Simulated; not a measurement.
# H on Sb (Antimony) (001), part 2 of 4

This session takes Sb (Antimony) and sets out to prepare the clean (001) slab, then compare the adsorption sites of H.

DFT PBE+D3(BJ), scalar-relativistic, plane waves, PAW. Earlier steps stand in the parts before.

**4. H at the top (Sb) site**

Contents of input.yaml:

```yaml
crystal:
  lattice:
    - [4.3232166608, 0.0, 0.0]
    - [-2.1616083304, 3.7440154544, 0.0]
    - [0.0, 0.0, 24.2137026503]
  atoms:
    - { symbol: Sb, position: [0.3333333333, 0.6666666667, 0.3510409012] }
    - { symbol: Sb, position: [0.6666666667, 0.3333333333, 0.4143946204] }
    - { symbol: Sb, position: [0.0, 0.0, 0.5079464745] }
    - { symbol: Sb, position: [0.3333333333, 0.6666666667, 0.5711554496] }
    - { symbol: H, position: [0.3333333333, 0.6666666667, 0.6413636298] }
basis:
  ecutwfc: 420
kpoints:
  mp_grid: { grid: [9, 9, 1] }
hamiltonian:
  xc: pbe
  dispersion: d3bj
scf:
  occupations: { method: gaussian, width: 0.1 }
output:
  forces: true
  eigenvalues: true
  write_density: true
  write_potential: true
  elf: true
  volumetric_format: npy
relax:
  adjacent_minimum: "off"
  f_tol: 0.03
  max_steps: 70
  constraints: [{ sites: [0, 1] }]
efield:
  axis: 3
  dipole_correction: true
```

Command:

```console
$ dft run input.yaml --threads 1 --pin off --max-ram 2560MiB --backend cpu --events-out ev --progress --plain --runs-dir out
```

Standard output:

```text
Warning: RAYON_NUM_THREADS=1 ignored (pool sized by the plan → 1); use --threads N
Engine: dft, x86_64-unknown-linux-gnu
Pseudopotentials: kind: paw
Pseudopotential: Sb, paw, valence charge 15, recommended cutoff 420 eV (normal), Sb.paw
Pseudopotential: H, paw, valence charge 1, recommended cutoff 420 eV (normal), H.paw
Functional definition: PBE
  parameter kappa = 0.804
  parameter beta = 0.06672455060314922
  exchange = pbe_x(kappa = kappa, mu = beta*pi^2/3)
  correlation = pbe_c(beta = beta)
Crystal: 5 atoms, lattice volume = 391.928 Å³
Basis set: ecut = 420 eV, 7683 PW (Γ), exchange–correlation on 60×60×324 points (8 copies of the dense FFT grid, shifted against one another)
Bands: 37, of which v1, the nominal top of the filled ones, is band 31 counted from 1 (30 counted from 0)
Symmetry: 6 space group operations
Space group: P3m1 (ITA 156), of the structure as read, at distance tolerance 7.3e-5 Å
k-points: 12 of 81 (time reversal used)
Non-local potential: Sb, projectors of the file, l = 0: 2, l = 1: 2, l = 2: 2, l = 3: 2
Non-local potential: H, projectors of the file, l = 0: 2, l = 1: 1
PAW form: soft (Blöchl's): semilocal exchange-correlation on the pseudo side does not see the compensation charge
PAW one-centre angular grid: Sb, 590 points (default); XC on 64 Gauss nodes
PAW one-centre angular grid: H, 110 points (default); XC on 64 Gauss nodes
Initial density: superposition of atomic densities (neutral atoms: chi_scale 0, normalization atom), corrected by the library's trained network
Initial wavefunctions: pseudopotential atomic-orbital guess
Functional: x = pbe(κ = 0.804, μ = 0.2195149727645171), c = pbe(β = 0.06672455060314922)
SCF iter   1: F=—  HF=-25953.560069 eV  |F-HF|=—  |Δ(HF+E_count)|=         —  Δρ=2.93e-3  dr2=4.79e-1  ethr=1.77e-3  p=0.085 e·Å  D=3.92e-2 V/Å  ΔV_dip=-0.95 eV  dr2_dipole=1.86e-1  V_vac-E_F(+/−)=3.41/4.36 eV  ⟨swp⟩=10.7  Hψ=2180  notcnv=0
efield: sawtooth ramp at fractional position 0.9462 (placed from the atoms, in the widest stretch of the axis that holds none; the zero of the levels goes with the place), width 0.1000; the density the first Hamiltonian is built on has a dipole p = 0.085 e·Å; the dipole correction subtracts the counter field D = 3.92e-2 V/Å, which shifts the + side's vacuum level by -0.95 eV against the − side's; the planar-averaged density in the ramp window peaks in size at 1.2e-5 e/Å³
preconditioner: auto → LDOS  [metal: Δε(μ)=0.058 eV  Ē_g=7.594 eV  σ=0.100 eV  W_gap=0.31  n_scr=68 (ndim 8)  ℏωp=8.6 eV  f_vac=0.613  D(μ)=5.17/eV (n_scr^D=10)  β→1.0]
SCF iter   2: F=—  HF=-25953.537654 eV  |F-HF|=—  |Δ(HF+E_count)|=   2.24e-2  Δρ=2.15e-3  dr2=1.30e-1  ethr=7.86e-4  p=0.072 e·Å  D=3.31e-2 V/Å  ΔV_dip=-0.80 eV  dr2_dipole=4.81e-2  V_vac-E_F(+/−)=3.45/4.25 eV  ⟨swp⟩=2.0  Hψ=596  notcnv=0  defer=16
SCF iter   3: F=—  HF=-25953.533852 eV  |F-HF|=—  |Δ(HF+E_count)|=   3.80e-3  Δρ=1.93e-3  dr2=5.72e-2  ethr=2.12e-4  p=0.066 e·Å  D=3.06e-2 V/Å  ΔV_dip=-0.74 eV  dr2_dipole=2.03e-2  V_vac-E_F(+/−)=3.45/4.19 eV  ⟨swp⟩=2.0  Hψ=851  notcnv=0  defer=16
SCF iter   4: F=—  HF=-25953.526574 eV  |F-HF|=—  |Δ(HF+E_count)|=   7.28e-3  Δρ=5.85e-4  dr2=3.88e-3  ethr=9.38e-5  p=0.060 e·Å  D=2.76e-2 V/Å  ΔV_dip=-0.67 eV  dr2_dipole=1.08e-3  V_vac-E_F(+/−)=3.47/4.14 eV  ⟨swp⟩=2.0  Hψ=624  notcnv=0  defer=16
SCF iter   5: F=—  HF=-25953.526577 eV  |F-HF|=—  |Δ(HF+E_count)|=   3.68e-6  Δρ=3.66e-4  dr2=1.98e-3  ethr=6.36e-6  p=0.057 e·Å  D=2.64e-2 V/Å  ΔV_dip=-0.64 eV  dr2_dipole=4.89e-4  V_vac-E_F(+/−)=3.49/4.13 eV  ⟨swp⟩=2.3  Hψ=704  notcnv=0  defer=15
SCF iter   6: F=—  HF=-25953.526328 eV  |F-HF|=—  |Δ(HF+E_count)|=   2.49e-4  Δρ=2.30e-4  dr2=6.25e-4  ethr=3.25e-6  p=0.054 e·Å  D=2.51e-2 V/Å  ΔV_dip=-0.61 eV  dr2_dipole=6.30e-5  V_vac-E_F(+/−)=3.52/4.12 eV  ⟨swp⟩=2.4  Hψ=750  notcnv=0  defer=15
SCF iter   7: F=—  HF=-25953.526204 eV  |F-HF|=—  |Δ(HF+E_count)|=   1.24e-4  Δρ=7.23e-5  dr2=1.12e-4  ethr=1.02e-6  p=0.051 e·Å  D=2.36e-2 V/Å  ΔV_dip=-0.57 eV  dr2_dipole=8.65e-9  V_vac-E_F(+/−)=3.55/4.12 eV  ⟨swp⟩=2.0  Hψ=518  notcnv=0  defer=15
SCF iter   8: F=—  HF=-25953.526196 eV  |F-HF|=—  |Δ(HF+E_count)|=   8.24e-6  Δρ=4.09e-5  dr2=2.74e-5  ethr=1.83e-7  p=0.050 e·Å  D=2.33e-2 V/Å  ΔV_dip=-0.56 eV  dr2_dipole=9.00e-10  V_vac-E_F(+/−)=3.56/4.12 eV  ⟨swp⟩=2.2  Hψ=547  notcnv=0  defer=15
SCF iter   9: F=-25953.526190 eV  HF=-25953.526194 eV  |F-HF|=4.14e-6  |Δ(HF+E_count)|=   1.69e-6  Δρ=2.92e-5  dr2=5.42e-6  ethr=3.69e-8  p=0.050 e·Å  D=2.32e-2 V/Å  ΔV_dip=-0.56 eV  dr2_dipole=2.32e-7  V_vac-E_F(+/−)=3.56/4.12 eV  ⟨swp⟩=19.6  Hψ=4614  notcnv=0
SCF 1 converged in 9 iterations: F = -25953.526190 eV  dr2 = 5.42e-6
relax step   1: F+E_penalty+E_count = -25953.52619031 eV  Δ(F+E_penalty+E_count) = +0.000e0 eV  max|allowed force component| = 9.644e-1 eV/Å  Δτ_max = 0.0000 Å  (9 SCF iters, dr2 threshold 2.25e-5 eV, accepted)
[... 13 lines left out ...]
relax step   2: F+E_penalty+E_count = -25953.57197544 eV  Δ(F+E_penalty+E_count) = -4.579e-2 eV  max|allowed force component| = 2.495e-1 eV/Å  Δτ_max = 0.1652 Å  (7 SCF iters, dr2 threshold 5.81e-5 eV, accepted)
[... 10 lines left out ...]
relax step   3: F+E_penalty+E_count = -25953.57406024 eV  Δ(F+E_penalty+E_count) = -2.085e-3 eV  max|allowed force component| = 5.624e-2 eV/Å  Δτ_max = 0.0279 Å  (7 SCF iters, dr2 threshold 3.89e-6 eV, accepted)
[... 11 lines left out ...]
relax step   4: F+E_penalty+E_count = -25953.57434622 eV  Δ(F+E_penalty+E_count) = -2.860e-4 eV  max|allowed force component| = 8.032e-3 eV/Å  Δτ_max = 0.0119 Å  (8 SCF iters, accepted)
WARN: The output density's exchange-correlation potential varies sharply where the density is thin. Do not read a vacuum level from v_tot or v_xc, or from such a field of the output density. On a cell that repeats whose density bears no net charge and no dipole along the vacuum's axis use v_es (v_loc + v_h of the components); under efield.dipole_correction with no amplitude use v_es + v_field, which holds any external_charges[].barrier, or the levels of the report's work_function block, which leave it out; under a non-zero efield.amplitude the vacuum is tilted and has no level; on a cell that repeats and bears such a dipole with no correction it is tilted too, and efield.dipole_correction with no amplitude gives each side of its ramp a level where efield: is served; in a cell that repeats whose density bears a net charge (total_charge, or a fill off its count) it is curved and has none; of a slab under crystal.periodic whose density bears no net charge use v_es, which has a level on each side, short of where the two are joined; of another it falls or rises all the way out and has none; of a slab beside external_charges read slab_vacuum_level instead, which it has where they leave it neutral. The grid or the basis barely resolves most such structure, and the values can differ between equally converged runs; as a rule a tighter scf.convergence.dr2_threshold does not remove it. Where the density itself ripples (under the LDA too) a higher basis.ecutwfc lessens it. The files hold the spikes' plane waves up to the density's cutoff. Files: v_tot_of_output_density and the like, and their columns of v_z.tsv (output.write_potential); v_xc_of_output_density and the like, and their columns of v_comp_z.tsv (output.write_potential_components). Measured: with its Gaussian average of σ = 0.25 Å subtracted twice, the exchange-correlation potential is over 0.1 eV at 466 of the grid points where the equally averaged density (valence and model cores) is under 1e-3 e/Å³, and 0.360 eV at the most among them, at an averaged density of 8.8e-4 e/Å³. The input density's (outcome.potential() and, of a run that writes arrays, v_tot and v_xc) is over 0.1 eV, so measured, at 461 points of its own thin density, 0.361 eV at the most. See output.write_potential in the manual, Limitations
SCF converged after 8 iterations
Free energy (F): -25953.574346 eV
Harris-Foulkes:  -25953.574346 eV  (|F-HF|=6.13e-9)
Internal energy: -25953.550741 eV  (E = F + TS)
E sigma→0 (E₀):  -25953.562544 eV
Entropy (-TS):   -0.023605 eV (-4.721 meV/atom)
Fermi energy:    0.534704 eV
Dipole field:    D = 0.015532 V/Å  (p = 0.033642 e·Å, saw-weighted, corrected)
Work function:   Φ+ = 3.7775 eV   Φ− = 4.1536 eV
Levels:          The Fermi level and band energies are counted from a zero that moves with the ramp; work functions are not
--- Per-component energies (eV) ---
  E_band       = -1266.867683
  E_kinetic    = 839.846658
  E_local      = -47951.392892  (includes V_loc(G=0)·N_el)
  E_nonlocal   = 1450.028145
  E_hartree    = 23382.823190
  E_xc         = -561.211087
  E_vxc        = -394.347077  (∫ρ·V_xc dr)
  E_paw        = -18301.387671  (= ΣΔE_a)
  E_vpaw       = -1977.441628  (= ΣTr[D̂ρ^β])
  E_aug_tail   = -0.001104  (compensation charges beyond the density's cutoff)
  E_efield     = 0.000261  (sawtooth field / dipole correction)
  E_vefield    = 0.806592  (∫n·V_field dr)
  E_ewald      = 15189.107451
  E_disp       = -1.363692  (pairwise vdW)
  E_smearing   = -0.023605  (= −TS)
  E_closure    = -0.000000  (closes the sum)
  Σ components = -25953.574346   (vs F -25953.574346, Δ=0.00e0)
--- Forces (eV/Å), atoms counted from 1 ---
  atom   1  Sb    -0.00000000     0.00000000    -0.12709178
  atom   2  Sb     0.00000000    -0.00000000     0.13210566
  atom   3  Sb     0.00000000     0.00000000    -0.00803212
  atom   4  Sb     0.00000000    -0.00000000     0.00112961
  atom   5  H      0.00000000    -0.00000000     0.00188377
  max |Σ_I F_I| component: 4.86e-6 eV/Å
--- Band table (eV; the first three rows and the last of 12) ---
  k-point 0: bands = ["-29.3088", "-29.3088", "-29.2456", "-29.2348", "-29.2348", "-29.1688", "-29.1449", "-29.1449", "-29.0939", "-29.0939", "-28.9371", "-28.9371", "-28.8899", "-28.8899", "-28.8680", "-28.7309", "-28.7309", "-28.6867", "-28.6702", "-28.6702", "-12.1508", "-11.1362", "-8.2310", "-6.1088", "-3.0728", "-1.4393", "-1.4393", "-0.9414", "-0.9414", "-0.5662", "0.1861", "1.0154", "1.0154", "1.9836", "2.4724", "2.4724", "2.5642"]
[... 3 lines left out ...]
--- Relaxed structure (4 steps of the walk, 4 accepted, 0 SCFs on fresh bases) ---
  F+E_penalty+E_count = -25953.57434622 eV   max|allowed force component| = 8.032e-3 eV/Å
  atoms:
    - { symbol: Sb, position: [0.3333333333333333, 0.6666666666666666, 0.3510409012] }
    - { symbol: Sb, position: [0.6666666666666667, 0.3333333333333333, 0.4143946204] }
    - { symbol: Sb, position: [-1.906096009223193e-17, -3.700743415524894e-17, 0.5020162590609628] }
    - { symbol: Sb, position: [0.3333333333333333, 0.6666666666666666, 0.5649917200329704] }
    - { symbol: H, position: [0.3333333333333333, 0.6666666666666666, 0.6384073051109675] }
```

Wall time 41 s (1 thread of Intel Xeon 6975P-C (Granite Rapids), shared host); peak memory 0.57 GiB.

The steps of the relaxation:

| step | energy from step 1 (eV/cell) | largest force component (eV/Å) |
| --- | --- | --- |
| 1 | 0.0000 | 0.9644 |
| 2 | -0.0458 | 0.2495 |
| 3 | -0.0479 | 0.0562 |
| 4 | -0.0482 | 0.0080 |

Step 1 is the start.

This gives work function 3.78 eV (top face), 4.15 eV (bottom face); dipole along +c 0.034 e·Å per cell.

Plane-averaged electrostatic potential energy of an electron across the slab, counted from the Fermi level:

(z (Å), V (eV)): (2.69, 4.15), (2.99, 4.15), (3.59, 4.15), (3.89, 4.15), (4.19, 4.15), (4.48, 4.15), (5.08, 4.15), (5.38, 4.14), (5.68, 4.12), (5.98, 4.09), (6.58, 3.87), (6.88, 3.55), (7.17, 2.87), (7.47, 1.36), (8.07, -3.56), (8.37, -4.81), (8.67, -5.28), (9.27, -5.57), (9.57, -5.39), (9.86, -5.33), (10.16, -5.00), (10.76, -2.33), (11.06, -0.96), (11.36, -1.96), (11.66, -3.85), (12.26, -5.65), (12.56, -5.73), (12.85, -5.86), (13.15, -5.67), (13.75, -5.37), (14.05, -4.54), (14.35, -2.64), (14.65, 0.02), (15.25, 1.72), (15.54, 1.70), (15.84, 2.87), (16.44, 3.61), (16.74, 3.70), (17.04, 3.74), (17.34, 3.76), (17.94, 3.77), (18.24, 3.78), (18.53, 3.78), (18.83, 3.78), (19.43, 3.78), (19.73, 3.78), (20.03, 3.78), (20.33, 3.78), (20.93, 3.78), (21.22, 3.78)

Density in a lattice plane of the grid's cell (edges 4.32 and 24.21 Å, at 0.667 of the third edge), which holds Sb and H.

Values in e/Å³, 12 rows by 6 columns:
```
0.00 0.00 0.00 0.00 0.00 0.00
0.00 0.00 0.00 0.00 0.00 0.00
0.00 0.00 0.00 0.00 0.00 0.00
0.01 0.05 0.15 0.05 0.01 0.00
0.12 0.96 7.02 0.90 0.12 0.04
0.17 0.10 0.09 0.10 0.16 0.25
0.17 0.11 0.11 0.11 0.17 0.24
0.12 1.03 7.62 0.98 0.13 0.04
0.00 0.01 0.01 0.01 0.00 0.00
0.00 0.00 0.00 0.00 0.00 0.00
0.00 0.00 0.00 0.00 0.00 0.00
0.00 0.00 0.00 0.00 0.00 0.00
```
Columns run along the first of these edges and rows up along the second, over one cell in 6 and 12 even steps from the bottom left corner. Atoms in the plane (fractional): Sb at (0.33, 0.35), Sb at (0.33, 0.56), H at (0.33, 0.64).

ELF in the same plane.

Ten even steps from ' ' (0.00) to '@' (1.00):
```
            
            
            
            
            
  **%%##    
::@@@@@@::  
::------::  
++--  --++::
--......--==
::      ::==
====--======
==::  ::==..
==##**##==  
  --==--    
            
            
            
            
            
```
Columns run along the first of these edges and rows up along the second, over one cell in 6 and 20 even steps from the bottom left corner. Atoms in the plane (fractional): Sb at (0.33, 0.35), Sb at (0.33, 0.56), H at (0.33, 0.64).

Both are smooth fields of the valence electrons: close to the nuclei they are not physical.

Maxima of ELF outside the ion cores: 1.00 at H; 0.83 beside Sb, off the lines to its neighbours, 1.6 Å from Sb; 0.66 on the Sb–Sb line, 1.4 Å from Sb.

[end of part 2 of 4]
